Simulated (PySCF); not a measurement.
**InHSBr (SMILES [SH][In][Br]): USVWN5/ma-def2-TZVP (core potential)**

What is the vertical ionisation energy of InHSBr at USVWN5/ma-def2-TZVP (core potential)? 

The calculation is run with PySCF 2.14.0.

**1. The molecule**

The species is InHSBr (4 atoms), meant as a doublet with charge 0. As SMILES, `[SH][In][Br]`. The shape is that of a PBE0-D4/def2-TZVP optimisation.

Bond lengths: S1–In2 2.430 Å, In2–Br3 2.505 Å, S1–H4 1.344 Å. Angles: S1–In2–Br3 116.5°, In2–S1–H4 92.9°.

**2. A single-point energy at USVWN5/ma-def2-TZVP (core potential)**

File input.py:

```python
# [SH][In][Br]
from pyscf import gto, dft

system = gto.Mole()
system.atom = '''
S     -2.149374    -1.576976     0.908202
In     0.907446     1.378744    -0.825999
Br     5.474915     0.273254    -0.250956
H     -4.128107    -0.188973     0.130202
'''
system.unit = 'bohr'
system.charge = 0
system.spin = 1
system.max_memory = 1860
system.basis = 'ma-def2-tzvp'
system.verbose = 3
system.ecp = {'In': 'def2-svp'}
system.build()

myscf = dft.UKS(system, xc='svwn')
myscf.grids.level = 4
myscf.conv_tol = 1e-10
myscf.kernel()
if not myscf.converged:
    myscf = myscf.newton().run(myscf.mo_coeff, myscf.mo_occ)

e_tot = myscf.e_tot
print(f'total energy: {e_tot:.8f} hartree')
```

Started as:

```bash
$ OMP_NUM_THREADS=1 python input.py
```

Log:

```text
converged SCF energy = -3157.9496363129  <S^2> = 0.75129967  2S+1 = 2.0012992
total energy: -3157.94963631 hartree
```

It took 35 s on 1 thread of Arm Neoverse V1, shared host; peak memory 0.81 GiB.

**3. The singlet cation, same level**

File run.py:

```python
from pyscf import gto, dft

molecule = gto.M(
    atom='''
S       -1.137400      -0.834500       0.480600
In       0.480200       0.729600      -0.437100
Br       2.897200       0.144600      -0.132800
H       -2.184500      -0.100000       0.068900
''',
    charge=1,
    spin=0,
    max_memory=1860,
    basis='ma-def2-tzvp',
    ecp={'In': 'def2-svp'},
    verbose=4,
)

mf = dft.RKS(molecule)
mf.xc = 'svwn'
mf.conv_tol = 1e-10
mf.grids.level = 4
mf.kernel()
if not mf.converged:
    mf = mf.newton().run(mf.mo_coeff, mf.mo_occ)

energy = mf.e_tot
print(f'total energy: {energy:.8f} hartree')
```

Started as:

```bash
$ OMP_NUM_THREADS=1 python run.py
```

Log:

```text
PySCF version 2.14.0

[INPUT] num. atoms = 4
[INPUT] num. electrons = 72
[INPUT] charge = 1
[INPUT] spin (= nelec alpha-beta = 2S) = 0
[INPUT] symmetry False subgroup None
[INPUT] Mole.unit = angstrom
[INPUT] Symbol           X                Y                Z      unit          X                Y                Z       unit  Magmom
[INPUT]  1 S     -1.137400000000  -0.834500000000   0.480600000000 AA   -2.149374494080  -1.576976450950   0.908202375466 Bohr   0.0
[INPUT]  2 In     0.480200000000   0.729600000000  -0.437100000000 AA    0.907446485016   1.378744180483  -0.825999289047 Bohr   0.0
[INPUT]  3 Br     2.897200000000   0.144600000000  -0.132800000000 AA    5.474914528090   0.273254397612  -0.250955629342 Bohr   0.0
[INPUT]  4 H     -2.184500000000  -0.100000000000   0.068900000000 AA   -4.128106719112  -0.188972612457   0.130202129983 Bohr   0.0

nuclear repulsion = 312.883103579264
number of shells = 55
number of NR pGTOs = 277
number of NR cGTOs = 153
basis = ma-def2-tzvp
ecp = {'In': 'def2-svp'}

******** <class 'pyscf.dft.rks.RKS'> ********
method = RKS
initial guess = minao
damping factor = 0
level_shift factor = 0
DIIS = <class 'pyscf.scf.diis.CDIIS'>
diis_start_cycle = 1
diis_space = 8
diis_damp = 0
SCF conv_tol = 1e-10
SCF conv_tol_grad = None
SCF max_cycles = 50
direct_scf = True
direct_scf_tol = 1e-13
XC library pyscf.dft.libxc version 7.0.0
    S. Lehtola, C. Steigemann, M. J.T. Oliveira, and M. A.L. Marques.,  SoftwareX 7, 1–5 (2018)
XC functionals = svwn
    P. A. M. Dirac.,  Math. Proc. Cambridge Philos. Soc. 26, 376 (1930)
    F. Bloch.,  Z. Phys. 57, 545 (1929)
    S. H. Vosko, L. Wilk, and M. Nusair.,  Can. J. Phys. 58, 1200 (1980)
radial grids:
    Treutler-Ahlrichs [JCP 102, 346 (1995); DOI:10.1063/1.469408] (M4) radial grids

becke partition: Becke, JCP 88, 2547 (1988); DOI:10.1063/1.454033
pruning grids: <function nwchem_prune>
grids dens level: 4
symmetrized grids: False
atomic radii adjust function: <function treutler_atomic_radii_adjust>
small_rho_cutoff = 0
Set gradient conv threshold to 1e-05
Initial guess from minao.
tot grids = 106712
init E= -3124.40597171661
  HOMO = -0.528296198785533  LUMO = -0.526359687883798  gap/eV = 0.05270
cycle= 1 E= -3155.42915985868  delta_E=  -31  |g|= 3.02  |ddm|= 45.1
  HOMO = -0.189174177555056  LUMO = -0.181161500299091  gap/eV = 0.21804
cycle= 2 E= -3107.74141354647  delta_E= 47.7  |g|= 8.38  |ddm|= 19.7
  HOMO = -0.517957629543546  LUMO = -0.49744888030806  gap/eV = 0.55807
cycle= 3 E= -3157.41054080707  delta_E= -49.7  |g|= 1.04  |ddm|=   18
  HOMO = -0.401378717455977  LUMO = -0.386437045659911  gap/eV = 0.40658
cycle= 4 E= -3157.36942396977  delta_E= 0.0411  |g|=    1  |ddm|= 2.58
  HOMO = -0.414306775207463  LUMO = -0.399040698505144  gap/eV = 0.41541
cycle= 5 E= -3157.54023149254  delta_E= -0.171  |g|= 0.472  |ddm|=  1.8
  HOMO = -0.45206985081971  LUMO = -0.408106002106383  gap/eV = 1.19632
cycle= 6 E= -3157.59577875827  delta_E= -0.0555  |g|= 0.326  |ddm|= 1.23
  HOMO = -0.438626800385853  LUMO = -0.409618096577398  gap/eV = 0.78937
cycle= 7 E= -3157.63568952058  delta_E= -0.0399  |g|= 0.0856  |ddm|= 0.699
  HOMO = -0.445652001821028  LUMO = -0.412526691365982  gap/eV = 0.90139
cycle= 8 E= -3157.63773813  delta_E= -0.00205  |g|= 0.0237  |ddm|= 0.124
  HOMO = -0.445390132803939  LUMO = -0.413090088152446  gap/eV = 0.87893
cycle= 9 E= -3157.63790864158  delta_E= -0.000171  |g|= 0.00506  |ddm|= 0.0295
  HOMO = -0.445451626208557  LUMO = -0.413164621081757  gap/eV = 0.87857
cycle= 10 E= -3157.63791572953  delta_E= -7.09e-06  |g|= 0.00177  |ddm|= 0.00588
  HOMO = -0.445443592305361  LUMO = -0.413186604507024  gap/eV = 0.87776
cycle= 11 E= -3157.63791661999  delta_E= -8.9e-07  |g|= 0.000354  |ddm|= 0.00305
  HOMO = -0.445495733443875  LUMO = -0.413213127090353  gap/eV = 0.87845
cycle= 12 E= -3157.63791664084  delta_E= -2.09e-08  |g|= 0.000198  |ddm|= 0.000775
  HOMO = -0.445491964139122  LUMO = -0.41320936125714  gap/eV = 0.87845
cycle= 13 E= -3157.63791665866  delta_E= -1.78e-08  |g|= 3.7e-05  |ddm|= 0.000509
  HOMO = -0.445488727572726  LUMO = -0.413208301165397  gap/eV = 0.87840
cycle= 14 E= -3157.63791665908  delta_E= -4.2e-10  |g|= 5.88e-06  |ddm|= 5.92e-05
  HOMO = -0.445488725620517  LUMO = -0.413208315214752  gap/eV = 0.87839
cycle= 15 E= -3157.6379166591  delta_E= -1.68e-11  |g|= 1.44e-06  |ddm|= 1.23e-05
  HOMO = -0.44548828346148  LUMO = -0.413208255264791  gap/eV = 0.87838
Extra cycle  E= -3157.63791665907  delta_E= 2.36e-11  |g|= 4.9e-06  |ddm|= 1.03e-05
converged SCF energy = -3157.63791665907
total energy: -3157.63791666 hartree
```

It took 19 s on 1 thread of Arm Neoverse V1, shared host; peak memory 0.8 GiB.

**4. What came out**

At USVWN5/ma-def2-TZVP (core potential):

| quantity | value |
| --- | --- |
| doublet InHSBr: total energy | -3157.94964 Eh |
| doublet InHSBr: dipole moment | 2.87 D |
| doublet InHSBr: HOMO energy (highest over α and β) | -5.75 eV |
| doublet InHSBr: LUMO energy (lowest over α and β) | -5.18 eV |
| doublet InHSBr: ⟨S²⟩ | 0.751 |
| singlet cation: total energy | -3157.63792 Eh |
| singlet cation: HOMO energy | -12.12 eV |
| singlet cation: LUMO energy | -11.24 eV |
| singlet cation: HOMO–LUMO gap | 0.88 eV |
| vertical ionisation energy (to the singlet cation) | 8.482 eV |

The vertical ionisation energy comes to 8.48 eV (818 kJ/mol). Only the singlet of the ionised species was computed; a triplet could lie lower. Mulliken charges (doublet InHSBr) run from -0.30 on S1 to +0.39 on In2; they depend strongly on the basis. Mulliken charges (singlet cation) run from -0.03 on S1 to +0.76 on In2.
